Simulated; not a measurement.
**GaH3+ (doublet): one geometry, many settings at distance Ga1–H3 = 4.154 Å**

What do other methods and options give for GaH3+ (doublet) at this geometry, and how long do they take?

Computed with an electronic-structure code, Gaussian basis. Level: the settings change from run to run.

21 further runs of the same task are left out: 10 for a known fault of the program, 6 that didn't finish, 5 set aside as unsound or not needed.

## Step 1: What is computed

The geometry derives from a PBE0/def2-TZVP stationary point (not a proven minimum). One bond is set to the value named and the two fragments are kept rigid. No spin-orbit coupling is included. The filled d shell of Ga may be among the frozen orbitals whatever the setting's name suggests; the logs give the count.

4 atoms, charge 1, spin multiplicity 2.

Atoms are counted from 1 here; the program's logs count them from 0.

Bond lengths: Ga1–H4 1.532 Å.

## Step 2: BCCD(T) on ROHF/6-31G

File in.yaml:

```yaml
crystal:
  periodic: [false, false, false]
  atoms:
    - {symbol: Ga, position_ang: [0.000000, 0.022438, 0.036213]}
    - {symbol: H, position_ang: [0.000000, -2.050153, 0.036213]}
    - {symbol: H, position_ang: [0.000000, 0.353514, -4.104573]}
    - {symbol: H, position_ang: [0.000000, 0.144543, 1.563383]}
basis:
  gaussian: {orbitals: 6-31G}
total_charge: 1
magnetization: {spin_polarized: false, initial_magnetization: 1}
correlation: {method: bccd_t, electrons: outside_noble_gas}
accuracy: high
scf: {omitted_lower_state_checks: [cluster_reference]}
```

The run is started by

```
dft run in.yaml --threads 1 --pin off --events-out ev --progress --plain --max-ram 2393MiB
```

What it wrote, cut to the lines that bear on the results:

```text
Functional definition: HF
  name "HF"
  cite "Fock, Z. Phys. 61, 126 (1930) doi:10.1007/BF01340294"
  parent pbe
[...]
568 factors; integrals over basis functions are off by at most 7.4e-9 eV
[...]
mean field -52359.25422497 eV, -1924.1671023904 hartree, gradient 1.6e-8 eV, S^2 0.750000; 1 other end points of the search recorded, 0 dependent functions left out
14 core orbitals not correlated: weight in the atoms' cores, before any rotation towards them, 0.997 or more for the frozen orbitals, at most 0.001 for the correlated occupied ones
reference -52359.25422497 eV, -1924.1671023904 hartree; 3, 2 occupied and 18, 19 virtual orbitals, 568 factors
second order -1.19211101 eV of doubles, -0.00000950 eV of singles
cycle   1  -1.60846607 eV  change   -4.2e-1 eV  update   9.0e-2
[...]
cycle  42  -2.04990698 eV  change   1.8e-10 eV  update  4.9e-10
perturbative correction -0.04481998 eV, -0.0016471038 hartree
Total energy: -52361.34895193 eV, -1924.2440821863 hartree
Checks for a lower state left out: cluster_reference
```

It took 1.4 s on 1 thread of Arm Neoverse V1, shared host.

From the report: correlation -2.0947 eV; largest double amplitude 0.25.

## Step 3: MRCISD+Q(1,8)/6-31G

in.yaml, as its differences from that of step 2:

```diff
@@ -11,4 +11,3 @@
 magnetization: {spin_polarized: false, initial_magnetization: 1}
-correlation: {method: bccd_t, electrons: outside_noble_gas}
-accuracy: high
-scf: {omitted_lower_state_checks: [cluster_reference]}
+hamiltonian: {pseudopotentials: {relativity: none}}
+correlation: {method: fic_mrcisd_q, electrons: outside_noble_gas, active_space: {window: {electrons: 1, orbitals: 8}, states: [{multiplicity: 2, weights: [1, 1, 1]}], root: 2}}
```

The command is unchanged.

What it wrote, cut to the lines that bear on the results:

```text
Functional definition: HF
  name "HF"
  cite "Fock, Z. Phys. 61, 126 (1930) doi:10.1007/BF01340294"
  parent pbe
[...]
577 factors; integrals over basis functions are off by at most 1.9e-7 eV
[...]
mean field -52359.25422496 eV, -1924.1671023900 hartree, gradient 2.7e-6 eV, S^2 0.750000; 1 other end points of the search recorded, 0 dependent functions left out
reference -52359.25422496 eV, -1924.1671023900 hartree; 17, 16 occupied and 18, 19 virtual orbitals, 577 factors
state -52358.41597246 eV, -1924.1362971790 hartree
state -52354.61889840 eV, -1923.9967572808 hartree
state -52351.49612514 eV, -1923.8819974804 hartree
contracted CI cycle   1: correlation 0.00000000 eV, 0.0000000000 hartree, residual 7.95e0 eV
contracted CI cycle   2: correlation -2.16056820 eV, -0.0793994170 hartree, residual 3.62e0 eV
contracted CI cycle   3: correlation -2.59542826 eV, -0.0953802295 hartree, residual 1.80e0 eV
[...]
contracted CI cycle  72: correlation -1.59115231 eV, -0.0584737689 hartree, residual 1.89e-3 eV
contracted CI cycle  73: correlation -1.59115232 eV, -0.0584737691 hartree, residual 5.90e-5 eV
contracted CI cycle  74: correlation -1.59115232 eV, -0.0584737691 hartree, residual 4.34e-5 eV
contracted CI cycle  75: correlation -1.59115232 eV, -0.0584737691 hartree, residual 7.76e-5 eV
contracted CI cycle  76: correlation -1.59115232 eV, -0.0584737691 hartree, residual 2.07e-5 eV
contracted CI cycle  77: correlation -1.59115232 eV, -0.0584737691 hartree, residual 2.61e-5 eV
contracted CI cycle  78: correlation -1.59115232 eV, -0.0584737691 hartree, residual 2.99e-5 eV
contracted CI cycle  79: correlation -1.59115232 eV, -0.0584737691 hartree, residual 1.20e-5 eV
state -52351.49612514 eV, -1923.8819974804 hartree; corrected -52353.96875155 eV, -1923.9728648249 hartree
WARN: 5 active orbitals are nearly empty or full. The corrections depend on them more than the energy does, and are more stable in an active space without them
Total energy: -52353.96875155 eV, -1923.9728648249 hartree
```

Wall time 9.5 s (1 thread of Arm Neoverse V1, shared host).

The report marks this result as in doubt.

## Step 4: BCCD(T) on ROHF/def2-SVP

File in.yaml:

```yaml
crystal:
  periodic: [false, false, false]
  atoms:
    - {symbol: Ga, position_ang: [0.000000, 0.022438, 0.036213]}
    - {symbol: H, position_ang: [0.000000, -2.050153, 0.036213]}
    - {symbol: H, position_ang: [0.000000, 0.353514, -4.104573]}
    - {symbol: H, position_ang: [0.000000, 0.144543, 1.563383]}
basis:
  gaussian: {orbitals: def2-SVP}
total_charge: 1
magnetization: {spin_polarized: false, initial_magnetization: 1}
correlation: {method: bccd_t, electrons: outside_noble_gas}
```

The command is unchanged.

What it wrote, cut to the lines that bear on the results:

```text
Functional definition: HF
  name "HF"
  cite "Fock, Z. Phys. 61, 126 (1930) doi:10.1007/BF01340294"
  parent pbe
[...]
476 factors; integrals over basis functions are off by at most 1.1e-3 eV
[...]
mean field -52361.51730649 eV, -1924.2502691025 hartree, gradient 1.8e-6 eV, S^2 0.750000; 0 other end points of the search recorded, 0 dependent functions left out
[...]
determinant -52361.51730649 eV, -1924.2502691025 hartree, with singles and doubles -52364.01568003 eV, -1924.3420826366 hartree
determinant -52361.07363077 eV, -1924.2339643203 hartree, with singles and doubles -52364.00102392 eV, -1924.3415440344 hartree
determinant -52361.07363077 eV, -1924.2339643203 hartree, with singles and doubles -52363.98262403 eV, -1924.3408678508 hartree
determinant -52361.51730649 eV, -1924.2502691025 hartree, with singles and doubles -52363.98179188 eV, -1924.3408372701 hartree
unrestricted determinant -52362.39693338 eV, -1924.2825947945 hartree, S^2 1.5868
14 core orbitals not correlated: weight in the atoms' cores, before any rotation towards them, 0.999 or more for the frozen orbitals, at most 0.000 for the correlated occupied ones
reference -52361.51730649 eV, -1924.2502691025 hartree; 3, 2 occupied and 30, 31 virtual orbitals, 476 factors
second order -1.64451524 eV of doubles, -0.00001884 eV of singles
cycle   1  -2.46649412 eV  change   -2.0e-3 eV  update   2.2e-2
[...]
cycle  13  -2.46195088 eV  change   -2.7e-6 eV  update   4.8e-6
perturbative correction -0.05842514 eV, -0.0021470842 hartree
Total energy: -52364.03768251 eV, -1924.3428912127 hartree
```

Run time: 3.8 s. Hardware: 1 thread of Arm Neoverse V1, shared host.

From the report: correlation -2.5204 eV; largest double amplitude 0.23.

## Step 5: MRCISD+Q(relaxed)(5,3)/STO-3G

in.yaml, as its differences from that of step 4:

```diff
@@ -8,5 +8,5 @@
 basis:
-  gaussian: {orbitals: def2-SVP}
+  gaussian: {orbitals: STO-3G}
 total_charge: 1
 magnetization: {spin_polarized: false, initial_magnetization: 1}
-correlation: {method: bccd_t, electrons: outside_noble_gas}
+correlation: {method: fic_mrcisd_q_relaxed, electrons: outside_noble_gas, active_space: {window: {electrons: 5, orbitals: 3}}}
```

Same command.

What it wrote, cut to the lines that bear on the results:

```text
Functional definition: HF
  name "HF"
  cite "Fock, Z. Phys. 61, 126 (1930) doi:10.1007/BF01340294"
  parent pbe
[...]
205 factors; integrals over basis functions are off by at most 6.0e-5 eV
[...]
mean field -51759.12237276 eV, -1902.1126636058 hartree, gradient 2.1e-6 eV, S^2 0.750000; 15 other end points of the search recorded, 0 dependent functions left out
reference -51759.12237276 eV, -1902.1126636058 hartree; 17, 16 occupied and 4, 5 virtual orbitals, 205 factors
state -51759.12237276 eV, -1902.1126636058 hartree
contracted CI cycle   1: correlation 0.00000000 eV, 0.0000000000 hartree, residual 5.88e0 eV
contracted CI cycle   2: correlation -1.49468003 eV, -0.0549284781 hartree, residual 1.40e0 eV
contracted CI cycle   3: correlation -1.60236825 eV, -0.0588859470 hartree, residual 6.30e-1 eV
contracted CI cycle   4: correlation -1.62675646 eV, -0.0597821971 hartree, residual 3.23e-1 eV
contracted CI cycle   5: correlation -1.63365934 eV, -0.0600358735 hartree, residual 1.34e-1 eV
contracted CI cycle   6: correlation -1.63455091 eV, -0.0600686380 hartree, residual 4.13e-2 eV
contracted CI cycle   7: correlation -1.63464054 eV, -0.0600719319 hartree, residual 1.76e-2 eV
contracted CI cycle   8: correlation -1.63465629 eV, -0.0600725108 hartree, residual 7.42e-3 eV
contracted CI cycle   9: correlation -1.63465875 eV, -0.0600726010 hartree, residual 2.20e-3 eV
contracted CI cycle  10: correlation -1.63465897 eV, -0.0600726090 hartree, residual 6.86e-4 eV
contracted CI cycle  11: correlation -1.63465899 eV, -0.0600726098 hartree, residual 2.07e-4 eV
state -51759.12237276 eV, -1902.1126636058 hartree; corrected -51760.93392348 eV, -1902.1792368669 hartree
Total energy: -51760.93392348 eV, -1902.1792368669 hartree
```

Wall time 1.3 s (1 thread of Arm Neoverse V1, shared host).

From the report: 3 determinants; active occupations 2.00, 2.00, 1.00.

## Step 6: CISD/cc-pVTZ

in.yaml, as its differences from that of step 5:

```diff
@@ -8,5 +8,5 @@
 basis:
-  gaussian: {orbitals: STO-3G}
+  gaussian: {orbitals: cc-pVTZ}
 total_charge: 1
 magnetization: {spin_polarized: false, initial_magnetization: 1}
-correlation: {method: fic_mrcisd_q_relaxed, electrons: outside_noble_gas, active_space: {window: {electrons: 5, orbitals: 3}}}
+correlation: {active_space: {ras: {orbitals: [2, 1, 68], electrons: 5, max_holes: 2, max_particles: 2}, fixed_orbitals: true}}
```

Same command.

What it wrote:

```text
Functional definition: HF
  name "HF"
  cite "Fock, Z. Phys. 61, 126 (1930) doi:10.1007/BF01340294"
  parent pbe
  exchange = exact_x
  correlation = 0
497 factors; integrals over basis functions are off by at most 1.7e-3 eV
mean field evaluation 1: about -52364.2929 eV, gradient 1.1e1 eV
mean field evaluation 2: about -52364.2924 eV, gradient 1.1e1 eV
mean field evaluation 4: about -52368.6511 eV, gradient 5.2e0 eV
mean field evaluation 8: about -52369.4020 eV, gradient 5.4e-1 eV
mean field evaluation 16: about -52369.4046 eV, gradient 2.5e-6 eV
mean field evaluation 32: about -52369.4045 eV, gradient 3.6e-2 eV
mean field -52369.40455371 eV, -1924.5401200915 hartree, gradient 2.5e-6 eV, S^2 0.750000; 0 other end points of the search recorded, 0 dependent functions left out
reference -52369.40455371 eV, -1924.5401200915 hartree; 17, 16 occupied and 68, 69 virtual orbitals, 497 factors
state -52371.96381349 eV, -1924.6341711536 hartree
Total energy: -52371.96381349 eV, -1924.6341711536 hartree
```

Wall time 3.8 s (1 thread of Arm Neoverse V1, shared host).

From the report: 28,883 determinants.

## Step 7: CCSDT(Q)/B on UHF/6-31G*

File in.yaml:

```yaml
crystal:
  periodic: [false, false, false]
  atoms:
    - {symbol: Ga, position_ang: [0.000000, 0.022438, 0.036213]}
    - {symbol: H, position_ang: [0.000000, -2.050153, 0.036213]}
    - {symbol: H, position_ang: [0.000000, 0.353514, -4.104573]}
    - {symbol: H, position_ang: [0.000000, 0.144543, 1.563383]}
basis:
  gaussian: {orbitals: "6-31G*", point_charges: [{charge: -1.00, position_ang: [2.951, -0.548, -0.798]}]}
total_charge: 1
magnetization: {spin_polarized: true, initial_magnetization: 1}
correlation: {method: ccsdt_q_b, electrons: outside_noble_gas}
scf: {lower_state_search: light}
```

Same command.

What it wrote, cut to the lines that bear on the results:

```text
Functional definition: HF
  name "HF"
  cite "Fock, Z. Phys. 61, 126 (1930) doi:10.1007/BF01340294"
  parent pbe
[...]
673 factors; integrals over basis functions are off by at most 1.8e-7 eV
[...]
mean field -52366.30017390 eV, -1924.4260362379 hartree, gradient 1.0e-6 eV, S^2 1.591953; 10 other end points of the search recorded, 0 dependent functions left out
determinant -52366.30017390 eV, -1924.4260362379 hartree, with singles and doubles -52367.44433609 eV, -1924.4680834227 hartree
determinant -52366.29277773 eV, -1924.4257644336 hartree, with singles and doubles -52367.43685250 eV, -1924.4678084057 hartree
determinant -52366.00481359 eV, -1924.4151819464 hartree, with singles and doubles -52366.96750997 eV, -1924.4505603861 hartree
determinant -52364.28809103 eV, -1924.3520935561 hartree, with singles and doubles -52366.11188729 eV, -1924.4191168326 hartree
determinant -52366.30017390 eV, -1924.4260362379 hartree, with singles and doubles -52367.55854928 eV, -1924.4722806798 hartree
determinant -52366.29277773 eV, -1924.4257644336 hartree, with singles and doubles -52367.55591753 eV, -1924.4721839649 hartree
determinant -52366.00481359 eV, -1924.4151819464 hartree, with singles and doubles -52366.96942387 eV, -1924.4506307203 hartree
determinant -52365.41101102 eV, -1924.3933601045 hartree, with singles and doubles -52367.61498344 eV, -1924.4743545971 hartree
14 core orbitals not correlated: weight in the atoms' cores, before any rotation towards them, 0.998 or more for the frozen orbitals, at most 0.001 for the correlated occupied ones
reference -52366.30017390 eV, -1924.4260362379 hartree; 3, 2 occupied and 24, 25 virtual orbitals, 673 factors
second order -0.69517349 eV of doubles, -0.00000000 eV of singles
cycle   1  -0.89582089 eV  change   -2.0e-1 eV  update   5.0e-2
[...]
cycle   6  -1.36752977 eV  change   -2.6e-7 eV  update   4.8e-8
perturbative correction -0.00465817 eV, -0.0001711846 hartree
Total energy: -52367.67236185 eV, -1924.4764632146 hartree
```

Wall time 11 s (1 thread of Arm Neoverse V1, shared host).

From the report: ⟨S²⟩ of the determinant 1.592 (pure doublet: 0.75); correlation -1.3722 eV; T1 0.158; largest double amplitude 0.27. The determinant is far from a pure spin state, so its energy mixes those of several spin states (harmless only where they are near-degenerate, as at dissociation).

## Step 8: The runs in one table

Where basis and cores are those of an earlier RCCSDT(Q)/cc-pVTZ run (-52372.1476 eV), and the state is the same kind, the miss against it is given. † marks a result that the program doubts.

```
                                               level         correlated  functions  energy (eV)  from RCCSDT(Q) (meV)   time
                               BCCD(T) on ROHF/6-31G  outside noble gas         35  -52361.3490                        1.4 s
MRCISD+Q(1,8)/6-31G (excited root 2 of an average) †  outside noble gas         35  -52353.9688                        9.5 s
                            BCCD(T) on ROHF/def2-SVP  outside noble gas         47  -52364.0377                        3.8 s
                       MRCISD+Q(relaxed)(5,3)/STO-3G  outside noble gas         21  -51760.9339                        1.3 s
                                        CISD/cc-pVTZ  outside noble gas         85  -52371.9638                 183.8  3.8 s
    CCSDT(Q)/B on UHF/6-31G* (beside a point charge)  outside noble gas         41  -52367.6724                         11 s
```

## Step 9: Summary of results

| quantity | value |
| --- | --- |
| runs | 6 |
| quickest | MRCISD+Q(relaxed)(5,3)/STO-3G, 1.3 s |
| slowest | CCSDT(Q)/B on UHF/6-31G* (beside a point charge), 11 s |

In words: Total energies in different bases, with other cores or another treatment of relativity can't be set against each other. CCSDT(Q)/B on UHF/6-31G* (beside a point charge) took 8 times as long as MRCISD+Q(relaxed)(5,3)/STO-3G; the jobs differ in more than the method.
